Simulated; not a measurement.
# CrSi (triplet): PBE, BLYP, r2SCAN, B97M-V over vertical spin and charge gaps, def2-QZVPP

How well do these functionals follow the top wave-function level for CrSi (triplet) over vertical spin and charge gaps?

Program: an electronic-structure code, Gaussian basis. Level of theory: def2-QZVPP, all electrons in the functionals. These are calculated values, not measurements.

Plan: PBE, BLYP, r2SCAN, B97M-V, at charge 0, triplet; charge 0, singlet; charge 0, quintet; charge 1, doublet; charge 1, quartet.

5 further runs of the same task are left out: 1 for a known fault of the program, 4 set aside as unsound or not needed.

### Step 1. The system

The geometry is a PBE0/def2-TZVP stationary point (not a proven minimum).

2 atoms, charge 0, spin multiplicity 3.

Atoms are counted from 1 here; the program's logs count them from 0.

Bond lengths: Cr1–Si2 2.318 Å.

No dispersion term is added; B97M-V holds VV10 nonlocal correlation.

The geometry shown and the zero of energy belong to the point charge 0, triplet. The yardstick, UCCSD(T), and other wave-function levels (R restricted, U unrestricted, valence and pair active spaces) come from earlier runs.

### Step 2. PBE, charge 0, triplet

The input, in.yaml:

```yaml
crystal:
  periodic: [false, false, false]
  atoms:
    - {symbol: Cr, position_ang: [0.000000, 0.000000, 0.000000]}
    - {symbol: Si, position_ang: [0.000000, 0.000000, 2.318000]}
basis:
  gaussian: {orbitals: "def2-QZVPP.json"}
magnetization: {spin_polarized: true, initial_magnetization: 2}
hamiltonian: {xc: {name: PBE}}
output: {orbitals: {seedname: orbitals}}
```

Command:

```bash
> dft run in.yaml --threads 2 --pin off --events-out ev --progress --plain --max-ram 23808MiB --backend cuda --devices 0, --max-vram 18GiB
```

What it wrote:

```text
Functional definition: PBE
  name "PBE"
  cite "Perdew, Burke & Ernzerhof, Phys. Rev. Lett. 77, 3865 (1996) doi:10.1103/PhysRevLett.77.3865"
  parent pbe
  parameter kappa = 0.804
  parameter beta = 0.06672455060314922
  exchange = pbe_x(kappa = kappa, mu = beta*pi^2/3)
  correlation = pbe_c(beta = beta)
877 factors; their error is unknown
mean field evaluation 1: about -36208.2238 eV, gradient 1.5e2 eV
mean field evaluation 2: about -35206.4956 eV, gradient 4.5e2 eV
mean field evaluation 4: about -36076.0833 eV, gradient 2.3e2 eV
mean field evaluation 8: about -36286.4994 eV, gradient 3.9e0 eV
mean field evaluation 16: about -36286.6006 eV, gradient 1.3e-5 eV
mean field evaluation 32: about -36182.2241 eV, gradient 1.0e2 eV
mean field evaluation 64: about -36019.7944 eV, gradient 2.6e2 eV
mean field evaluation 96: about -36285.8188 eV, gradient 2.2e-1 eV
mean field evaluation 128: about -36284.6550 eV, gradient 3.4e-4 eV
mean field evaluation 160: about -36284.6326 eV, gradient 4.9e-1 eV
mean field evaluation 192: about -36284.7334 eV, gradient 1.1e0 eV
mean field evaluation 224: about -36283.6433 eV, gradient 5.0e-1 eV
mean field evaluation 256: about -36283.3983 eV, gradient 8.4e0 eV
mean field evaluation 288: about -36285.8556 eV, gradient 1.4e1 eV
mean field evaluation 320: about -36282.7326 eV, gradient 5.6e0 eV
mean field evaluation 352: about -36286.4349 eV, gradient 1.5e0 eV
mean field evaluation 384: about -36286.2521 eV, gradient 2.1e-2 eV
mean field -36286.60056556 eV, -1333.5079748429 hartree, gradient 9.7e-6 eV, S^2 3.945972; 19 other end points of the search recorded, 0 dependent functions left out
reference -36286.60060797 eV, -1333.5079764016 hartree; 20, 18 occupied and 143, 145 virtual orbitals, 877 factors
Total energy: -36286.60060797 eV, -1333.5079764016 hartree
```

Wall time 31 s (1 × H100 (card shared with other runs) with 2 threads of AMD EPYC 7R13, shared host); peak host memory 0.88 GiB.

From the report: ⟨S²⟩ of the determinant 3.946 (pure triplet: 2.00). The determinant is far from a pure spin state, so its energy mixes those of several spin states (harmless only where they are near-degenerate, as at dissociation).

### Step 3. PBE, charge 0, singlet

Changes to in.yaml since step 2:

```diff
@@ -7,3 +7,3 @@
   gaussian: {orbitals: "def2-QZVPP.json"}
-magnetization: {spin_polarized: true, initial_magnetization: 2}
+magnetization: {spin_polarized: true, initial_magnetization: 0}
 hamiltonian: {xc: {name: PBE}}
```

The command is unchanged.

What it wrote (excerpt; [...] marks lines left out):

```text
Functional definition: PBE
  name "PBE"
  cite "Perdew, Burke & Ernzerhof, Phys. Rev. Lett. 77, 3865 (1996) doi:10.1103/PhysRevLett.77.3865"
  parent pbe
[...]
877 factors; their error is unknown
[...]
mean field -36285.53416657 eV, -1333.4687854031 hartree, gradient 2.5e-6 eV, S^2 2.146367; 34 other end points of the search recorded, 0 dependent functions left out
reference -36285.53420272 eV, -1333.4687867315 hartree; 19, 19 occupied and 144, 144 virtual orbitals, 877 factors
Total energy: -36285.53420272 eV, -1333.4687867315 hartree
```

Wall time 66 s (1 × H100 (card shared with other runs) with 2 threads of AMD EPYC 7R13, shared host); peak host memory 0.91 GiB.

From the report: ⟨S²⟩ of the determinant 2.146 (pure singlet: 0.00). The determinant is far from a pure spin state, so its energy mixes those of several spin states (harmless only where they are near-degenerate, as at dissociation).

From charge 0, triplet: +24.6 kcal/mol.

### Step 4. PBE, charge 0, quintet

Changes to in.yaml since step 3:

```diff
@@ -7,3 +7,3 @@
   gaussian: {orbitals: "def2-QZVPP.json"}
-magnetization: {spin_polarized: true, initial_magnetization: 0}
+magnetization: {spin_polarized: true, initial_magnetization: 4}
 hamiltonian: {xc: {name: PBE}}
```

Launched as before.

What it wrote (excerpt; [...] marks lines left out):

```text
Functional definition: PBE
  name "PBE"
  cite "Perdew, Burke & Ernzerhof, Phys. Rev. Lett. 77, 3865 (1996) doi:10.1103/PhysRevLett.77.3865"
  parent pbe
[...]
877 factors; their error is unknown
[...]
mean field -36287.12987074 eV, -1333.5274264498 hartree, gradient 3.3e-6 eV, S^2 6.708344; 23 other end points of the search recorded, 0 dependent functions left out
reference -36287.12990712 eV, -1333.5274277864 hartree; 21, 17 occupied and 142, 146 virtual orbitals, 877 factors
Total energy: -36287.12990712 eV, -1333.5274277864 hartree
```

Run time: 39 s. Hardware: 1 × H100 (card shared with other runs) with 2 threads of AMD EPYC 7R13, shared host; peak host memory 0.86 GiB.

From the report: ⟨S²⟩ of the determinant 6.708 (pure quintet: 6.00). The determinant is far from a pure spin state, so its energy mixes those of several spin states (harmless only where they are near-degenerate, as at dissociation).

From charge 0, triplet: -12.2 kcal/mol.

### Step 5. PBE, charge 1, doublet

Changes to in.yaml since step 4:

```diff
@@ -7,3 +7,4 @@
   gaussian: {orbitals: "def2-QZVPP.json"}
-magnetization: {spin_polarized: true, initial_magnetization: 4}
+total_charge: 1
+magnetization: {spin_polarized: true, initial_magnetization: 1}
 hamiltonian: {xc: {name: PBE}}
```

The command is unchanged.

What it wrote (excerpt; [...] marks lines left out):

```text
Functional definition: PBE
  name "PBE"
  cite "Perdew, Burke & Ernzerhof, Phys. Rev. Lett. 77, 3865 (1996) doi:10.1103/PhysRevLett.77.3865"
  parent pbe
[...]
877 factors; their error is unknown
[...]
mean field -36278.93402119 eV, -1333.2262345341 hartree, gradient 3.0e-6 eV, S^2 2.816551; 32 other end points of the search recorded, 0 dependent functions left out
reference -36278.93406134 eV, -1333.2262360094 hartree; 19, 18 occupied and 144, 145 virtual orbitals, 877 factors
Total energy: -36278.93406134 eV, -1333.2262360094 hartree
```

Wall time 21 s (1 × H100 (card shared with other runs) with 2 threads of AMD EPYC 7R13, shared host); peak host memory 0.89 GiB.

From the report: ⟨S²⟩ of the determinant 2.817 (pure doublet: 0.75). The determinant is far from a pure spin state, so its energy mixes those of several spin states (harmless only where they are near-degenerate, as at dissociation).

From charge 0, triplet: +176.8 kcal/mol.

### Step 6. PBE, charge 1, quartet

Changes to in.yaml since step 5:

```diff
@@ -8,3 +8,3 @@
 total_charge: 1
-magnetization: {spin_polarized: true, initial_magnetization: 1}
+magnetization: {spin_polarized: true, initial_magnetization: 3}
 hamiltonian: {xc: {name: PBE}}
```

Same command.

What it wrote (excerpt; [...] marks lines left out):

```text
Functional definition: PBE
  name "PBE"
  cite "Perdew, Burke & Ernzerhof, Phys. Rev. Lett. 77, 3865 (1996) doi:10.1103/PhysRevLett.77.3865"
  parent pbe
[...]
877 factors; their error is unknown
[...]
mean field -36279.79472874 eV, -1333.2578649533 hartree, gradient 7.6e-6 eV, S^2 4.930523; 25 other end points of the search recorded, 0 dependent functions left out
reference -36279.79476789 eV, -1333.2578663919 hartree; 20, 17 occupied and 143, 146 virtual orbitals, 877 factors
Total energy: -36279.79476789 eV, -1333.2578663919 hartree
```

Wall time 12 s (1 × H100 (card shared with other runs) with 2 threads of AMD EPYC 7R13, shared host); peak host memory 0.89 GiB.

From the report: ⟨S²⟩ of the determinant 4.931 (pure quartet: 3.75). The determinant is far from a pure spin state, so its energy mixes those of several spin states (harmless only where they are near-degenerate, as at dissociation).

From charge 0, triplet: +156.9 kcal/mol.

### Step 7. BLYP, charge 0, triplet

The input, in.yaml:

```yaml
crystal:
  periodic: [false, false, false]
  atoms:
    - {symbol: Cr, position_ang: [0.000000, 0.000000, 0.000000]}
    - {symbol: Si, position_ang: [0.000000, 0.000000, 2.318000]}
basis:
  gaussian: {orbitals: "def2-QZVPP.json"}
magnetization: {spin_polarized: true, initial_magnetization: 2}
hamiltonian: {xc: {name: BLYP}}
```

The command is unchanged.

What it wrote (excerpt; [...] marks lines left out):

```text
Functional definition: BLYP
  name "BLYP"
  cite "Becke, Phys. Rev. A 38, 3098 (1988) doi:10.1103/PhysRevA.38.3098"
  cite "Lee, Yang & Parr, Phys. Rev. B 37, 785 (1988) doi:10.1103/PhysRevB.37.785"
[...]
877 factors; their error is unknown
[...]
mean field -36298.13807433 eV, -1333.9319704700 hartree, gradient 9.6e-6 eV, S^2 3.720112; 15 other end points of the search recorded, 0 dependent functions left out
reference -36298.13831696 eV, -1333.9319793864 hartree; 20, 18 occupied and 143, 145 virtual orbitals, 877 factors
Total energy: -36298.13831696 eV, -1333.9319793864 hartree
```

Wall time 14 s (1 × H100 (card shared with other runs) with 2 threads of AMD EPYC 7R13, shared host); peak host memory 0.87 GiB.

From the report: ⟨S²⟩ of the determinant 3.720 (pure triplet: 2.00). The determinant is far from a pure spin state, so its energy mixes those of several spin states (harmless only where they are near-degenerate, as at dissociation).

### Step 8. BLYP, charge 0, singlet

Changes to in.yaml since step 7:

```diff
@@ -7,3 +7,3 @@
   gaussian: {orbitals: "def2-QZVPP.json"}
-magnetization: {spin_polarized: true, initial_magnetization: 2}
+magnetization: {spin_polarized: true, initial_magnetization: 0}
 hamiltonian: {xc: {name: BLYP}}
```

Same command.

What it wrote (excerpt; [...] marks lines left out):

```text
Functional definition: BLYP
  name "BLYP"
  cite "Becke, Phys. Rev. A 38, 3098 (1988) doi:10.1103/PhysRevA.38.3098"
  cite "Lee, Yang & Parr, Phys. Rev. B 37, 785 (1988) doi:10.1103/PhysRevB.37.785"
[...]
877 factors; their error is unknown
[...]
mean field -36297.30579410 eV, -1333.9013847355 hartree, gradient 9.1e-6 eV, S^2 2.018746; 36 other end points of the search recorded, 0 dependent functions left out
reference -36297.30603073 eV, -1333.9013934316 hartree; 19, 19 occupied and 144, 144 virtual orbitals, 877 factors
Total energy: -36297.30603073 eV, -1333.9013934316 hartree
```

It took 29 s on 1 × H100 (card shared with other runs) with 2 threads of AMD EPYC 7R13, shared host; peak host memory 0.9 GiB.

From the report: ⟨S²⟩ of the determinant 2.019 (pure singlet: 0.00). The determinant is far from a pure spin state, so its energy mixes those of several spin states (harmless only where they are near-degenerate, as at dissociation).

From charge 0, triplet: +19.2 kcal/mol.

### Step 9. BLYP, charge 0, quintet

Changes to in.yaml since step 8:

```diff
@@ -7,3 +7,3 @@
   gaussian: {orbitals: "def2-QZVPP.json"}
-magnetization: {spin_polarized: true, initial_magnetization: 0}
+magnetization: {spin_polarized: true, initial_magnetization: 4}
 hamiltonian: {xc: {name: BLYP}}
```

Launched as before.

What it wrote (excerpt; [...] marks lines left out):

```text
Functional definition: BLYP
  name "BLYP"
  cite "Becke, Phys. Rev. A 38, 3098 (1988) doi:10.1103/PhysRevA.38.3098"
  cite "Lee, Yang & Parr, Phys. Rev. B 37, 785 (1988) doi:10.1103/PhysRevB.37.785"
[...]
877 factors; their error is unknown
[...]
mean field -36298.68160679 eV, -1333.9519449194 hartree, gradient 8.6e-6 eV, S^2 6.604175; 23 other end points of the search recorded, 0 dependent functions left out
reference -36298.68184520 eV, -1333.9519536809 hartree; 21, 17 occupied and 142, 146 virtual orbitals, 877 factors
Total energy: -36298.68184520 eV, -1333.9519536809 hartree
```

Wall time 14 s (1 × H100 (card shared with other runs) with 2 threads of AMD EPYC 7R13, shared host); peak host memory 0.87 GiB.

From the report: ⟨S²⟩ of the determinant 6.604 (pure quintet: 6.00). The determinant is far from a pure spin state, so its energy mixes those of several spin states (harmless only where they are near-degenerate, as at dissociation).

From charge 0, triplet: -12.5 kcal/mol.

### Step 10. BLYP, charge 1, doublet

Changes to in.yaml since step 9:

```diff
@@ -7,3 +7,4 @@
   gaussian: {orbitals: "def2-QZVPP.json"}
-magnetization: {spin_polarized: true, initial_magnetization: 4}
+total_charge: 1
+magnetization: {spin_polarized: true, initial_magnetization: 1}
 hamiltonian: {xc: {name: BLYP}}
```

Launched as before.

What it wrote (excerpt; [...] marks lines left out):

```text
Functional definition: BLYP
  name "BLYP"
  cite "Becke, Phys. Rev. A 38, 3098 (1988) doi:10.1103/PhysRevA.38.3098"
  cite "Lee, Yang & Parr, Phys. Rev. B 37, 785 (1988) doi:10.1103/PhysRevB.37.785"
[...]
877 factors; their error is unknown
[...]
mean field -36290.72000628 eV, -1333.6593614973 hartree, gradient 9.5e-6 eV, S^2 2.626646; 28 other end points of the search recorded, 0 dependent functions left out
reference -36290.72026732 eV, -1333.6593710903 hartree; 19, 18 occupied and 144, 145 virtual orbitals, 877 factors
Total energy: -36290.72026732 eV, -1333.6593710903 hartree
```

Run time: 18 s. Hardware: 1 × H100 (card shared with other runs) with 2 threads of AMD EPYC 7R13, shared host; peak host memory 0.89 GiB.

From the report: ⟨S²⟩ of the determinant 2.627 (pure doublet: 0.75). The determinant is far from a pure spin state, so its energy mixes those of several spin states (harmless only where they are near-degenerate, as at dissociation).

From charge 0, triplet: +171.1 kcal/mol.

### Step 11. BLYP, charge 1, quartet

Changes to in.yaml since step 10:

```diff
@@ -8,3 +8,3 @@
 total_charge: 1
-magnetization: {spin_polarized: true, initial_magnetization: 1}
+magnetization: {spin_polarized: true, initial_magnetization: 3}
 hamiltonian: {xc: {name: BLYP}}
```

Launched as before.

What it wrote (excerpt; [...] marks lines left out):

```text
Functional definition: BLYP
  name "BLYP"
  cite "Becke, Phys. Rev. A 38, 3098 (1988) doi:10.1103/PhysRevA.38.3098"
  cite "Lee, Yang & Parr, Phys. Rev. B 37, 785 (1988) doi:10.1103/PhysRevB.37.785"
[...]
877 factors; their error is unknown
[...]
mean field -36291.49640505 eV, -1333.6878936257 hartree, gradient 4.7e-6 eV, S^2 4.824762; 22 other end points of the search recorded, 0 dependent functions left out
reference -36291.49666526 eV, -1333.6879031883 hartree; 20, 17 occupied and 143, 146 virtual orbitals, 877 factors
Total energy: -36291.49666526 eV, -1333.6879031883 hartree
```

It took 19 s on 1 × H100 (card shared with other runs) with 2 threads of AMD EPYC 7R13, shared host; peak host memory 0.85 GiB.

From the report: ⟨S²⟩ of the determinant 4.825 (pure quartet: 3.75). The determinant is far from a pure spin state, so its energy mixes those of several spin states (harmless only where they are near-degenerate, as at dissociation).

From charge 0, triplet: +153.2 kcal/mol.

### Step 12. r2SCAN, charge 0, triplet

The input, in.yaml:

```yaml
crystal:
  periodic: [false, false, false]
  atoms:
    - {symbol: Cr, position_ang: [0.000000, 0.000000, 0.000000]}
    - {symbol: Si, position_ang: [0.000000, 0.000000, 2.318000]}
basis:
  gaussian: {orbitals: "def2-QZVPP.json"}
magnetization: {spin_polarized: true, initial_magnetization: 2}
hamiltonian: {xc: {name: r2SCAN}}
```

Launched as before.

What it wrote (excerpt; [...] marks lines left out):

```text
Functional definition: r2SCAN
  name "r2SCAN"
  cite "Furness, Kaplan, Ning, Perdew & Sun, J. Phys. Chem. Lett. 11, 8208 (2020) doi:10.1021/acs.jpclett.0c02405"
  cite "Furness, Kaplan, Ning, Perdew & Sun, J. Phys. Chem. Lett. 11, 9248 (2020) doi:10.1021/acs.jpclett.0c03077"
  parent r2scan
[...]
877 factors; their error is unknown
[...]
mean field -36295.29594226 eV, -1333.8275240428 hartree, gradient 5.2e-6 eV, S^2 4.401068; 18 other end points of the search recorded, 0 dependent functions left out
reference -36295.29596568 eV, -1333.8275249034 hartree; 20, 18 occupied and 143, 145 virtual orbitals, 877 factors
Total energy: -36295.29596568 eV, -1333.8275249034 hartree
```

Wall time 12 s (1 × H100 (card shared with other runs) with 2 threads of AMD EPYC 7R13, shared host); peak host memory 0.87 GiB.

From the report: ⟨S²⟩ of the determinant 4.401 (pure triplet: 2.00). The determinant is far from a pure spin state, so its energy mixes those of several spin states (harmless only where they are near-degenerate, as at dissociation).

### Step 13. r2SCAN, charge 0, singlet

Changes to in.yaml since step 12:

```diff
@@ -7,3 +7,3 @@
   gaussian: {orbitals: "def2-QZVPP.json"}
-magnetization: {spin_polarized: true, initial_magnetization: 2}
+magnetization: {spin_polarized: true, initial_magnetization: 0}
 hamiltonian: {xc: {name: r2SCAN}}
```

Launched as before.

What it wrote (excerpt; [...] marks lines left out):

```text
Functional definition: r2SCAN
  name "r2SCAN"
  cite "Furness, Kaplan, Ning, Perdew & Sun, J. Phys. Chem. Lett. 11, 8208 (2020) doi:10.1021/acs.jpclett.0c02405"
  cite "Furness, Kaplan, Ning, Perdew & Sun, J. Phys. Chem. Lett. 11, 9248 (2020) doi:10.1021/acs.jpclett.0c03077"
  parent r2scan
[...]
877 factors; their error is unknown
[...]
mean field -36294.12826369 eV, -1333.7846126470 hartree, gradient 2.9e-6 eV, S^2 2.730202; 32 other end points of the search recorded, 0 dependent functions left out
reference -36294.12828569 eV, -1333.7846134554 hartree; 19, 19 occupied and 144, 144 virtual orbitals, 877 factors
Total energy: -36294.12828569 eV, -1333.7846134554 hartree
```

It took 46 s on 1 × H100 (card shared with other runs) with 2 threads of AMD EPYC 7R13, shared host; peak host memory 0.89 GiB.

From the report: ⟨S²⟩ of the determinant 2.730 (pure singlet: 0.00). The determinant is far from a pure spin state, so its energy mixes those of several spin states (harmless only where they are near-degenerate, as at dissociation).

From charge 0, triplet: +26.9 kcal/mol.

### Step 14. r2SCAN, charge 0, quintet

Changes to in.yaml since step 13:

```diff
@@ -7,3 +7,3 @@
   gaussian: {orbitals: "def2-QZVPP.json"}
-magnetization: {spin_polarized: true, initial_magnetization: 0}
+magnetization: {spin_polarized: true, initial_magnetization: 4}
 hamiltonian: {xc: {name: r2SCAN}}
```

Same command.

What it wrote (excerpt; [...] marks lines left out):

```text
Functional definition: r2SCAN
  name "r2SCAN"
  cite "Furness, Kaplan, Ning, Perdew & Sun, J. Phys. Chem. Lett. 11, 8208 (2020) doi:10.1021/acs.jpclett.0c02405"
  cite "Furness, Kaplan, Ning, Perdew & Sun, J. Phys. Chem. Lett. 11, 9248 (2020) doi:10.1021/acs.jpclett.0c03077"
  parent r2scan
[...]
877 factors; their error is unknown
[...]
mean field -36295.85258898 eV, -1333.8479804325 hartree, gradient 2.9e-6 eV, S^2 7.313436; 21 other end points of the search recorded, 0 dependent functions left out
reference -36295.85261061 eV, -1333.8479812275 hartree; 21, 17 occupied and 142, 146 virtual orbitals, 877 factors
Total energy: -36295.85261061 eV, -1333.8479812275 hartree
```

It took 27 s on 1 × H100 (card shared with other runs) with 2 threads of AMD EPYC 7R13, shared host; peak host memory 0.87 GiB.

From the report: ⟨S²⟩ of the determinant 7.313 (pure quintet: 6.00). The determinant is far from a pure spin state, so its energy mixes those of several spin states (harmless only where they are near-degenerate, as at dissociation).

From charge 0, triplet: -12.8 kcal/mol.

### Step 15. r2SCAN, charge 1, doublet

Changes to in.yaml since step 14:

```diff
@@ -7,3 +7,4 @@
   gaussian: {orbitals: "def2-QZVPP.json"}
-magnetization: {spin_polarized: true, initial_magnetization: 4}
+total_charge: 1
+magnetization: {spin_polarized: true, initial_magnetization: 1}
 hamiltonian: {xc: {name: r2SCAN}}
```

Same command.

What it wrote (excerpt; [...] marks lines left out):

```text
Functional definition: r2SCAN
  name "r2SCAN"
  cite "Furness, Kaplan, Ning, Perdew & Sun, J. Phys. Chem. Lett. 11, 8208 (2020) doi:10.1021/acs.jpclett.0c02405"
  cite "Furness, Kaplan, Ning, Perdew & Sun, J. Phys. Chem. Lett. 11, 9248 (2020) doi:10.1021/acs.jpclett.0c03077"
  parent r2scan
[...]
877 factors; their error is unknown
[...]
mean field -36287.53424889 eV, -1333.5422870727 hartree, gradient 1.8e-6 eV, S^2 3.183159; 23 other end points of the search recorded, 0 dependent functions left out
reference -36287.53426617 eV, -1333.5422877076 hartree; 19, 18 occupied and 144, 145 virtual orbitals, 877 factors
Total energy: -36287.53426617 eV, -1333.5422877076 hartree
```

Wall time 17 s (1 × H100 (card shared with other runs) with 2 threads of AMD EPYC 7R13, shared host); peak host memory 0.87 GiB.

From the report: ⟨S²⟩ of the determinant 3.183 (pure doublet: 0.75). The determinant is far from a pure spin state, so its energy mixes those of several spin states (harmless only where they are near-degenerate, as at dissociation).

From charge 0, triplet: +179.0 kcal/mol.

(Continued in part 2 of 2.)
